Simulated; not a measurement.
This script for a relaxation of cell and ions of Ga₃Sn, space group Fm-3m with the program through its Python package holds a mistake.

`vcrelax.py`
```python
# -*- coding: utf-8 -*-
'''Relax cell and ions of Ga3Sn.'''

import dft as az
from ase import Atoms
from ase.neighborlist import neighbor_list
import numpy as np

FUNCTIONAL = 'pbesol'
KMESH = (6, 6, 6)
OCCUPATIONS = 'Fermi-Dirac'
MAX_ITERATIONS = 100
FORCE_TOL = 0.005

def edges_and_angles(cell):
    cell = np.asarray(cell)
    a, b, c = np.linalg.norm(cell, axis=1)
    cosines = cell[1] @ cell[2] / (b * c), cell[0] @ cell[2] / (a * c), cell[0] @ cell[1] / (a * b)
    return (a, b, c, *np.degrees(np.arccos(cosines)))

lattice = az.Lattice.of(
    (0.0, 3.46663, 3.46663),
    (3.46663, 0.0, 3.46663),
    (3.46663, 3.46663, 0.0),
)
sites = [
    ('Ga', (0.25, 0.25, 0.25)),
    ('Ga', (0.75, 0.75, 0.75)),
    ('Ga', (0.5, 0.5, 0.5)),
    ('Sn', (0.25, 0.25, 0.25)),
]
xtal = az.Crystal(lattice=lattice)
for symbol, position in sites:
    xtal = xtal.atom(symbol, position)

# every cell quantity that the symmetry leaves free
job = (
    xtal.calculation()
    .functional(FUNCTIONAL)
    .basis(18 * az.Ha)
    .kpoints(*KMESH)
    .occupations(OCCUPATIONS)
    .scf(max_iterations=MAX_ITERATIONS)
    .relax(force_tolerance=FORCE_TOL, max_steps=30, cell=True)
)
steps = []


def collect(event):
    if event['event'] == 'relax_step':
        steps.append(event['data'])


result = job.session().plan().execute(on_event=collect)
r = result.report
print('step   energy (eV)     max comp. (eV/A)   P (GPa)  SCF')
for s in steps:
    print(f'{s["step"]:4d} {s["lagrangian_ev"]:15.5f} {s["allowed_force_max_ev_ang"]:12.4f} {s["pressure_gpa"]:10.3f} {s["n_scf"]:5d}')

first, last = steps[0], steps[-1]
symbols = [site.symbol for site in result.lattice.sites]
print(f'energy gained {first["lagrangian_ev"] - last["lagrangian_ev"]:.4f} eV in {len(steps) - 1} steps')
for label, vectors in (('before', first['cell_ang']), ('after', result.lattice.cell_ang)):
    print(label, 'a b c (A) {:.4f} {:.4f} {:.4f}  angles {:.2f} {:.2f} {:.2f}'.format(*edges_and_angles(vectors)), f' V = {abs(np.linalg.det(vectors)):.3f} A^3')
print('final stress xx yy zz (GPa, compression positive):', np.round(np.diag(r['stress_gpa']), 3) + 0.0)

final = Atoms(symbols, positions=last['positions_ang'], cell=result.lattice.cell_ang, pbc=True)
i, j, d = neighbor_list('ijd', final, 4.5)
print('neighbours within 1.1 times the shortest distance of each atom (A)')
for atom in range(len(final)):
    near = [m for m in np.argsort(d) if i[m] == atom]
    shell = [m for m in near if d[m] < 1.1 * d[near[0]]]
    print(f'{symbols[atom]}{atom} ({len(shell)}):', ', '.join(f'{symbols[j[m]]} {d[m]:.3f}' for m in shell))

print('atom   start x y z (A)              end x y z (A)')
for symbol, a, b in zip(symbols, first['positions_ang'], last['positions_ang']):
    print(f'{symbol:3s}', ' '.join(f'{v:8.4f}' for v in a), '  ', ' '.join(f'{v:8.4f}' for v in b))

n_atoms = len(r['lattice']['sites'])
print('F =', round(r['free_energy_ev'], 4), 'eV for', n_atoms, 'atoms')
print('E(sigma -> 0) =', round(r['energy_sigma0_ev'], 4), 'eV, TS =', round(r['entropy_ts_ev'], 5), 'eV')
print('closed by', r['closed_by'], 'after', r['n_iterations'], 'iterations')
```

Running `python vcrelax.py` prints:
```text
Traceback (most recent call last):
  File "vcrelax.py", line 54, in <module>
    result = job.session().plan().execute(on_event=collect)
             ~~~~~~~~~~~^^
  ...
dft.RefusalError: atoms 0 (Ga) and 3 (Sn) coincide: fractional positions [0.25, 0.25, 0.25] and [0.25, 0.25, 0.25] are 0.00e0 Å apart, within the symmetry tolerance 1e-5 (fractional) on every axis — remove the duplicate or separate the sites (indices count the expanded atom list at the failing check: the typed cell's during the `space_group:` round-trip, otherwise the final one with `supercell:` and `defects:` applied)
```
(Library frames cut from the traceback.)

Why does it end like this?

The fault: two atoms stand on one site, or all but. The correction:

The script, `vcrelax.py`:
```python
# -*- coding: utf-8 -*-
'''Relax cell and ions of Ga3Sn.'''

import dft as az
from ase import Atoms
from ase.neighborlist import neighbor_list
import numpy as np

FUNCTIONAL = 'pbesol'
KMESH = (6, 6, 6)
OCCUPATIONS = 'Fermi-Dirac'
MAX_ITERATIONS = 100
FORCE_TOL = 0.005

def edges_and_angles(cell):
    cell = np.asarray(cell)
    a, b, c = np.linalg.norm(cell, axis=1)
    cosines = cell[1] @ cell[2] / (b * c), cell[0] @ cell[2] / (a * c), cell[0] @ cell[1] / (a * b)
    return (a, b, c, *np.degrees(np.arccos(cosines)))

lattice = az.Lattice.of(
    (0.0, 3.46663, 3.46663),
    (3.46663, 0.0, 3.46663),
    (3.46663, 3.46663, 0.0),
)
sites = [
    ('Ga', (0.25, 0.25, 0.25)),
    ('Ga', (0.75, 0.75, 0.75)),
    ('Ga', (0.5, 0.5, 0.5)),
    ('Sn', (0.0, 0.0, 0.0)),
]
xtal = az.Crystal(lattice=lattice)
for symbol, position in sites:
    xtal = xtal.atom(symbol, position)

# every cell quantity that the symmetry leaves free
job = (
    xtal.calculation()
    .functional(FUNCTIONAL)
    .basis(18 * az.Ha)
    .kpoints(*KMESH)
    .occupations(OCCUPATIONS)
    .scf(max_iterations=MAX_ITERATIONS)
    .relax(force_tolerance=FORCE_TOL, max_steps=30, cell=True)
)
steps = []


def collect(event):
    if event['event'] == 'relax_step':
        steps.append(event['data'])


result = job.session().plan().execute(on_event=collect)
r = result.report
print('step   energy (eV)     max comp. (eV/A)   P (GPa)  SCF')
for s in steps:
    print(f'{s["step"]:4d} {s["lagrangian_ev"]:15.5f} {s["allowed_force_max_ev_ang"]:12.4f} {s["pressure_gpa"]:10.3f} {s["n_scf"]:5d}')

first, last = steps[0], steps[-1]
symbols = [site.symbol for site in result.lattice.sites]
print(f'energy gained {first["lagrangian_ev"] - last["lagrangian_ev"]:.4f} eV in {len(steps) - 1} steps')
for label, vectors in (('before', first['cell_ang']), ('after', result.lattice.cell_ang)):
    print(label, 'a b c (A) {:.4f} {:.4f} {:.4f}  angles {:.2f} {:.2f} {:.2f}'.format(*edges_and_angles(vectors)), f' V = {abs(np.linalg.det(vectors)):.3f} A^3')
print('final stress xx yy zz (GPa, compression positive):', np.round(np.diag(r['stress_gpa']), 3) + 0.0)

final = Atoms(symbols, positions=last['positions_ang'], cell=result.lattice.cell_ang, pbc=True)
i, j, d = neighbor_list('ijd', final, 4.5)
print('neighbours within 1.1 times the shortest distance of each atom (A)')
for atom in range(len(final)):
    near = [m for m in np.argsort(d) if i[m] == atom]
    shell = [m for m in near if d[m] < 1.1 * d[near[0]]]
    print(f'{symbols[atom]}{atom} ({len(shell)}):', ', '.join(f'{symbols[j[m]]} {d[m]:.3f}' for m in shell))

print('atom   start x y z (A)              end x y z (A)')
for symbol, a, b in zip(symbols, first['positions_ang'], last['positions_ang']):
    print(f'{symbol:3s}', ' '.join(f'{v:8.4f}' for v in a), '  ', ' '.join(f'{v:8.4f}' for v in b))

n_atoms = len(r['lattice']['sites'])
print('F =', round(r['free_energy_ev'], 4), 'eV for', n_atoms, 'atoms')
print('E(sigma -> 0) =', round(r['energy_sigma0_ev'], 4), 'eV, TS =', round(r['entropy_ts_ev'], 5), 'eV')
print('closed by', r['closed_by'], 'after', r['n_iterations'], 'iterations')
```

The mended script runs so:

```console
$ python vcrelax.py
step   energy (eV)     max comp. (eV/A)   P (GPa)  SCF
   1    -17179.23052       0.0000     -1.767     7
   2    -17179.24561       0.0000      0.495     5
   3    -17179.24657       0.0000     -0.039     4
   4    -17179.24635       0.0000     -0.043     7
energy gained 0.0158 eV in 3 steps
before a b c (A) 4.9026 4.9026 4.9026  angles 60.00 60.00 60.00  V = 83.321 A^3
after a b c (A) 4.8490 4.8490 4.8490  angles 60.00 60.00 60.00  V = 80.620 A^3
final stress xx yy zz (GPa, compression positive): [-0.043 -0.043 -0.043]
neighbours within 1.1 times the shortest distance of each atom (A)
Ga0 (8): Ga 2.969, Sn 2.969, Sn 2.969, Ga 2.969, Sn 2.969, Ga 2.969, Ga 2.969, Sn 2.969
Ga1 (8): Ga 2.969, Sn 2.969, Sn 2.969, Sn 2.969, Ga 2.969, Ga 2.969, Ga 2.969, Sn 2.969
Ga2 (8): Ga 2.969, Ga 2.969, Ga 2.969, Ga 2.969, Ga 2.969, Ga 2.969, Ga 2.969, Ga 2.969
Sn3 (8): Ga 2.969, Ga 2.969, Ga 2.969, Ga 2.969, Ga 2.969, Ga 2.969, Ga 2.969, Ga 2.969
atom   start x y z (A)              end x y z (A)
Ga    1.7333   1.7333   1.7333      1.7144   1.7144   1.7144
Ga    5.1999   5.1999   5.1999      5.1431   5.1431   5.1431
Ga    3.4666   3.4666   3.4666      3.4288   3.4288   3.4288
Sn    0.0000   0.0000   0.0000     -0.0000   0.0000  -0.0000
F = -17179.2464 eV for 4 atoms
E(sigma -> 0) = -17179.2166 eV, TS = 0.05949 eV
closed by deck_thresholds after 7 iterations
```

Notes:
- Absolute energies stand on the zero of these potentials, so only differences at equal settings mean something. A total without «per atom» is that of the cell as typed.
- Forces vanish by symmetry, so the ions can't move, and the end may be a saddle.
- For a metal this k-point mesh is coarse: on a finer one energies can move by several to tens of meV an atom and pressures by half a GPa or more, differences at one mesh by less.
- Energies along a relaxation are free energies. Rows at an unchanged volume are solved on a plane-wave basis chosen afresh for that cell, so the energy jumps there and such rows are no steps of the walk.
- Edges and angles are those of the cell as typed, here a primitive one, not of the conventional cell.
- This cell is a computed structure, which may not be the phase found in nature.
- Hardware and time: 9.1 s on 1 thread of AMD EPYC 7B13 (Zen 3) (shared host), peak memory 0.53 GiB.

(A comment or docstring line of the script was reworded after the run, the code is as it ran; lines on the test bed's own set-up are left out of the output.)
